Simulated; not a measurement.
# BH6NSi2: single points with varied inputs

How do the results and run time of BH6NSi2 respond when the settings are drawn wide?

Computed with an electronic-structure code, Gaussian basis. Level: the settings change from run to run.

## Step 1: The relaxed structure

An earlier PBE0-D4 in a triple-zeta def2 set relaxation fixed the geometry.

SMILES `B1N[SiH2][SiH2]1`, 10 atoms, charge 0, spin multiplicity 1.

Atoms are counted from 1 here; the program's logs count them from 0.

Bond lengths: B1–N2 1.405 Å, B1–Si4 2.044 Å, B1–H5 1.197 Å, N2–Si3 1.774 Å, N2–H6 1.011 Å, Si3–Si4 2.333 Å, Si3–H7 1.491 Å, Si3–H8 1.491 Å, Si4–H9 1.488 Å, Si4–H10 1.488 Å. Angles: N2–B1–Si4 100.3°, N2–B1–H5 123.4°, Si4–B1–H5 136.4°, B1–N2–Si3 107.8°, B1–N2–H6 123.7°, Si3–N2–H6 128.6°, N2–Si3–Si4 80.2°, N2–Si3–H7 111.6°, N2–Si3–H8 111.6°, Si4–Si3–H7 121.6°, Si4–Si3–H8 121.6°, H7–Si3–H8 106.9°, B1–Si4–Si3 71.8°, B1–Si4–H9 119.1°, B1–Si4–H10 119.0°, Si3–Si4–H9 116.9°, Si3–Si4–H10 116.9°, H9–Si4–H10 109.1°.

Coordinates:

```
atom    x (Å)    y (Å)    z (Å)
  B1  -1.0136   0.8362  -0.3414
  N2   0.3457   1.0457  -0.6280
 Si3   1.2550  -0.3299   0.0251
 Si4  -0.9069  -0.9516   0.6434
  H5  -1.8787   1.5993  -0.6594
  H6   0.6960   1.8549  -1.1233
  H7   2.2616   0.1072   1.0341
  H8   1.9995  -1.0529  -1.0451
  H9  -1.4698  -2.1678  -0.0031
 H10  -1.2058  -0.9921   2.1005
```

## Step 2: SVWN5/aug-cc-pVTZ

Input file in.yaml:

```yaml
crystal:
  periodic: [false, false, false]
  atoms:
    - {symbol: B, position_ang: [-1.013553, 0.836217, -0.341435]}
    - {symbol: N, position_ang: [0.345652, 1.045651, -0.627996]}
    - {symbol: Si, position_ang: [1.254989, -0.329902, 0.025100]}
    - {symbol: Si, position_ang: [-0.906866, -0.951592, 0.643431]}
    - {symbol: H, position_ang: [-1.878656, 1.599289, -0.659370]}
    - {symbol: H, position_ang: [0.695989, 1.854866, -1.123269]}
    - {symbol: H, position_ang: [2.261570, 0.107182, 1.034139]}
    - {symbol: H, position_ang: [1.999537, -1.052868, -1.045108]}
    - {symbol: H, position_ang: [-1.469773, -2.167841, -0.003122]}
    - {symbol: H, position_ang: [-1.205789, -0.992105, 2.100530]}
basis:
  gaussian: {orbitals: aug-cc-pVTZ}
hamiltonian: {xc: {name: SVWN5}}
output: {forces: true}
```

Started as:

```console
> dft run in.yaml --threads 2 --pin off --events-out ev --progress --plain --max-ram 4352MiB
```

Standard output, cut to the lines that bear on the results:

```text
Functional definition: SVWN5
  name "SVWN5"
  cite "Dirac, Proc. Camb. Phil. Soc. 26, 376 (1930) doi:10.1017/S0305004100016108"
  cite "Slater, Phys. Rev. 81, 385 (1951) doi:10.1103/PhysRev.81.385"
  cite "Vosko, Wilk & Nusair, Can. J. Phys. 58, 1200 (1980) doi:10.1139/p80-159"
[...]
1492 factors; their error is unknown
[...]
mean field -17937.73631999 eV, -659.1996511254 hartree, gradient 2.0e-5 eV, S^2 0.000000; 0 other end points of the search recorded, 0 dependent functions left out
[...]
reference -17937.73640243 eV, -659.1996541547 hartree; 23, 23 occupied and 307, 307 virtual orbitals, 1492 factors
Total energy: -17937.73640243 eV, -659.1996541547 hartree
Atom 0 at    -1.013553     0.836217    -0.341435 Å, force     0.290845    -0.211220     0.081659 eV/Å
Atom 1 at     0.345652     1.045651    -0.627996 Å, force    -0.380352    -0.332087     0.232640 eV/Å
Atom 2 at     1.254989    -0.329902     0.025100 Å, force    -0.231493    -0.088313     0.078609 eV/Å
Atom 3 at    -0.906866    -0.951592     0.643431 Å, force     0.103477     0.311779    -0.187417 eV/Å
Atom 4 at    -1.878656     1.599289    -0.659370 Å, force    -0.114184     0.106507    -0.045112 eV/Å
Atom 5 at     0.695989     1.854866    -1.123269 Å, force     0.182435     0.400933    -0.246596 eV/Å
Atom 6 at     2.261570     0.107182     1.034139 Å, force     0.131127     0.075564     0.135576 eV/Å
Atom 7 at     1.999537    -1.052868    -1.045108 Å, force     0.094530    -0.087820    -0.157150 eV/Å
Atom 8 at    -1.469773    -2.167841    -0.003122 Å, force    -0.054845    -0.161257    -0.078135 eV/Å
Atom 9 at    -1.205789    -0.992105     2.100530 Å, force    -0.021539    -0.014084     0.185925 eV/Å
Dipole moment:     0.181949     0.154771    -0.109145 e Å
```

Wall time 6 s (2 threads of Arm Neoverse V1, shared host); peak memory 0.53 GiB.

Largest force 0.556 eV/Å, dipole 1.26 D.

## Step 3: r2SCAN50/def2-TZVP

Set apart from the defaults: the search for lower states set to off.

in.yaml: that of step 2 with these lines changed.

```diff
@@ -14,4 +14,4 @@
 basis:
-  gaussian: {orbitals: aug-cc-pVTZ}
-hamiltonian: {xc: {name: SVWN5}}
-output: {forces: true}
+  gaussian: {orbitals: def2-TZVP}
+hamiltonian: {xc: {name: r2SCAN50}}
+scf: {lower_state_search: off}
```

Same command.

Standard output, cut to the lines that bear on the results:

```text
Functional definition: r2SCAN50
  name "r2SCAN50"
  cite "Bursch, Neugebauer, Ehlert & Grimme, J. Chem. Phys. 156, 134105 (2022) doi:10.1063/5.0086040"
  cite "Furness, Kaplan, Ning, Perdew & Sun, J. Phys. Chem. Lett. 11, 8208 (2020) doi:10.1021/acs.jpclett.0c02405"
  cite "Furness, Kaplan, Ning, Perdew & Sun, J. Phys. Chem. Lett. 11, 9248 (2020) doi:10.1021/acs.jpclett.0c03077"
  parent r2scan
[...]
1198 factors; their error is unknown
[...]
mean field -18017.75496016 eV, -662.1402819131 hartree, gradient 6.4e-6 eV, S^2 0.000000; 0 other end points of the search recorded, 0 dependent functions left out
reference -18017.75496932 eV, -662.1402822495 hartree; 23, 23 occupied and 149, 149 virtual orbitals, 1198 factors
Total energy: -18017.75496932 eV, -662.1402822495 hartree
Checks for a lower state left out: stability, starts, cluster_reference, orbital_swaps, neighbouring_geometries, increment
```

Run time: 3.5 s. Hardware: 2 threads of Arm Neoverse V1, shared host; peak memory 0.28 GiB.

## Step 4: RPA/def2-SVP

Options: charge -1, multiplicity 2, restricted open-shell orbitals.

in.yaml: that of step 3 with these lines changed.

```diff
@@ -14,4 +14,6 @@
 basis:
-  gaussian: {orbitals: def2-TZVP}
-hamiltonian: {xc: {name: r2SCAN50}}
-scf: {lower_state_search: off}
+  gaussian: {orbitals: def2-SVP}
+total_charge: -1
+magnetization: {spin_polarized: false, initial_magnetization: 1}
+hamiltonian: {xc: {name: PBE0}}
+correlation: {method: rpa}
```

Same command.

Standard output, cut to the lines that bear on the results:

```text
Functional definition: PBE0
  name "PBE0"
  cite "Adamo & Barone, J. Chem. Phys. 110, 6158 (1999) doi:10.1063/1.478522"
  cite "Perdew, Burke & Ernzerhof, Phys. Rev. Lett. 77, 3865 (1996) doi:10.1103/PhysRevLett.77.3865"
  parent pbe
[...]
931 factors; integrals over basis functions are off by at most 1.2e-3 eV
[...]
mean field -18002.75786498 eV, -661.5891488306 hartree, gradient 1.0e-5 eV, S^2 0.750000; 5 other end points of the search recorded, 0 dependent functions left out
[...]
12 core orbitals not correlated: weight in the atoms' cores, before any rotation towards them, 1.000 or more for the frozen orbitals, at most 0.000 for the correlated occupied ones
reference -17964.25686469 eV, -660.1742631665 hartree; 12, 11 occupied and 70, 71 virtual orbitals, 931 factors
Total energy: -17984.34069394 eV, -660.9123302783 hartree
```

Wall time 12 s (2 threads of Arm Neoverse V1, shared host); peak memory 0.26 GiB.

## Step 5: CAM-B3LYP/cc-pVDZ

in.yaml: that of step 4 with these lines changed.

```diff
@@ -14,6 +14,4 @@
 basis:
-  gaussian: {orbitals: def2-SVP}
-total_charge: -1
-magnetization: {spin_polarized: false, initial_magnetization: 1}
-hamiltonian: {xc: {name: PBE0}}
-correlation: {method: rpa}
+  gaussian: {orbitals: cc-pVDZ}
+hamiltonian: {xc: {name: CAM-B3LYP}}
+output: {forces: true}
```

Launched as before.

Standard output, cut to the lines that bear on the results:

```text
Functional definition: CAM-B3LYP
  name "CAM-B3LYP"
  cite "Yanai, Tew & Handy, Chem. Phys. Lett. 393, 51 (2004) doi:10.1016/j.cplett.2004.06.011"
  cite "Iikura, Tsuneda, Yanai & Hirao, J. Chem. Phys. 115, 3540 (2001) doi:10.1063/1.1383587"
  cite "Becke, Phys. Rev. A 38, 3098 (1988) doi:10.1103/PhysRevA.38.3098"
  cite "Lee, Yang & Parr, Phys. Rev. B 37, 785 (1988) doi:10.1103/PhysRevB.37.785"
  cite "Vosko, Wilk & Nusair, Can. J. Phys. 58, 1200 (1980) doi:10.1139/p80-159"
[...]
  # Exact exchange under (alpha + beta erf(omega r))/r, Becke's under what is left of 1/r.
[...]
893 factors; integrals over basis functions are off by at most 1.0e-3 eV
329 factors; integrals over basis functions are off by at most 1.2e-5 eV
[...]
mean field -18018.65979355 eV, -662.1735339268 hartree, gradient 1.6e-5 eV, S^2 0.000000; 0 other end points of the search recorded, 0 dependent functions left out
[...]
Atom 0 at    -1.013553     0.836217    -0.341435 Å, force     0.023900    -0.010062     0.002813 eV/Å
Atom 1 at     0.345652     1.045651    -0.627996 Å, force    -0.369599     0.181684    -0.055085 eV/Å
Atom 2 at     1.254989    -0.329902     0.025100 Å, force     0.391314    -0.441309     0.197126 eV/Å
Atom 3 at    -0.906866    -0.951592     0.643431 Å, force    -0.053350     0.043035    -0.017466 eV/Å
Atom 4 at    -1.878656     1.599289    -0.659370 Å, force    -0.136950     0.124283    -0.052201 eV/Å
Atom 5 at     0.695989     1.854866    -1.123269 Å, force     0.062331     0.235435    -0.139332 eV/Å
Atom 6 at     2.261570     0.107182     1.034139 Å, force     0.079685     0.034984     0.093305 eV/Å
Atom 7 at     1.999537    -1.052868    -1.045108 Å, force     0.056818    -0.068391    -0.091797 eV/Å
Atom 8 at    -1.469773    -2.167841    -0.003122 Å, force    -0.036677    -0.092029    -0.044683 eV/Å
Atom 9 at    -1.205789    -0.992105     2.100530 Å, force    -0.017473    -0.007631     0.107320 eV/Å
Dipole moment:     0.180470     0.149125    -0.105785 e Å
```

Wall time 2.7 s (2 threads of Arm Neoverse V1, shared host).

Largest force 0.622 eV/Å, dipole 1.23 D.

## Step 6: HSE06/ANO-RCC-VTZP

Set apart from the defaults: atoms shaken by 0.08 Å, high accuracy.

Input file in.yaml:

```yaml
crystal:
  periodic: [false, false, false]
  atoms:
    - {symbol: B, position_ang: [-0.933912, 0.884081, -0.275458]}
    - {symbol: N, position_ang: [0.302708, 1.125844, -0.561788]}
    - {symbol: Si, position_ang: [1.152576, -0.331907, 0.035388]}
    - {symbol: Si, position_ang: [-0.900485, -0.819826, 0.699327]}
    - {symbol: H, position_ang: [-1.828776, 1.620207, -0.616081]}
    - {symbol: H, position_ang: [0.596598, 1.871772, -1.159372]}
    - {symbol: H, position_ang: [2.207451, 0.042430, 0.978903]}
    - {symbol: H, position_ang: [1.948721, -0.974332, -1.093065]}
    - {symbol: H, position_ang: [-1.487494, -2.088991, 0.011309]}
    - {symbol: H, position_ang: [-1.232960, -0.978304, 2.025508]}
basis:
  gaussian: {orbitals: ANO-RCC-VTZP}
hamiltonian: {xc: {name: HSE06}}
accuracy: high
output: {forces: true}
```

The command is unchanged.

Standard output, cut to the lines that bear on the results:

```text
Functional definition: HSE06
  name "HSE06"
  cite "Heyd, Scuseria & Ernzerhof, J. Chem. Phys. 118, 8207 (2003) doi:10.1063/1.1564060"
  cite "Krukau, Vydrov, Izmaylov & Scuseria, J. Chem. Phys. 125, 224106 (2006) doi:10.1063/1.2404663"
  cite "Heyd & Scuseria, J. Chem. Phys. 120, 7274 (2004) doi:10.1063/1.1668634"
  cite "Ernzerhof & Perdew, J. Chem. Phys. 109, 3313 (1998) doi:10.1063/1.476928"
  cite "Perdew, Burke & Ernzerhof, Phys. Rev. Lett. 77, 3865 (1996) doi:10.1103/PhysRevLett.77.3865"
  parent pbe
[...]
  # The whole range is PBE's own exchange, as in plane waves. The composition of these papers is wPBEh.
[...]
3983 factors; integrals over basis functions are off by at most 3.6e-9 eV
162 factors; integrals over basis functions are off by at most 1.2e-9 eV
[...]
Relativity: scalar
Atom 0 at    -0.933912     0.884081    -0.275458 Å, force    -6.119935     0.513824     0.659322 eV/Å
Atom 1 at     0.302708     1.125844    -0.561788 Å, force     5.178134     0.151201    -1.168243 eV/Å
Atom 2 at     1.152576    -0.331907     0.035388 Å, force     2.045921     0.330235    -0.996388 eV/Å
Atom 3 at    -0.900485    -0.819826     0.699327 Å, force    -1.269045    -2.244409    -1.960284 eV/Å
Atom 4 at    -1.828776     1.620207    -0.616081 Å, force     0.007609    -0.134490     0.073775 eV/Å
Atom 5 at     0.596598     1.871772    -1.159372 Å, force     0.375246     0.383955    -0.122483 eV/Å
Atom 6 at     2.207451     0.042430     0.978903 Å, force     0.341746     0.168011     0.449844 eV/Å
Atom 7 at     1.948721    -0.974332    -1.093065 Å, force    -0.479278     0.033904     0.293982 eV/Å
Atom 8 at    -1.487494    -2.088991     0.011309 Å, force     0.346440     0.885105     0.273826 eV/Å
Atom 9 at    -1.232960    -0.978304     2.025508 Å, force    -0.426837    -0.087337     2.496649 eV/Å
Dipole moment:     0.175908     0.150524    -0.081493 e Å
```

Run time: 6.8 min. Hardware: 2 threads of Arm Neoverse V1, shared host; peak memory 1.7 GiB.

Largest force 6.177 eV/Å, dipole 1.18 D.

(Continued in part 2 of 2.)
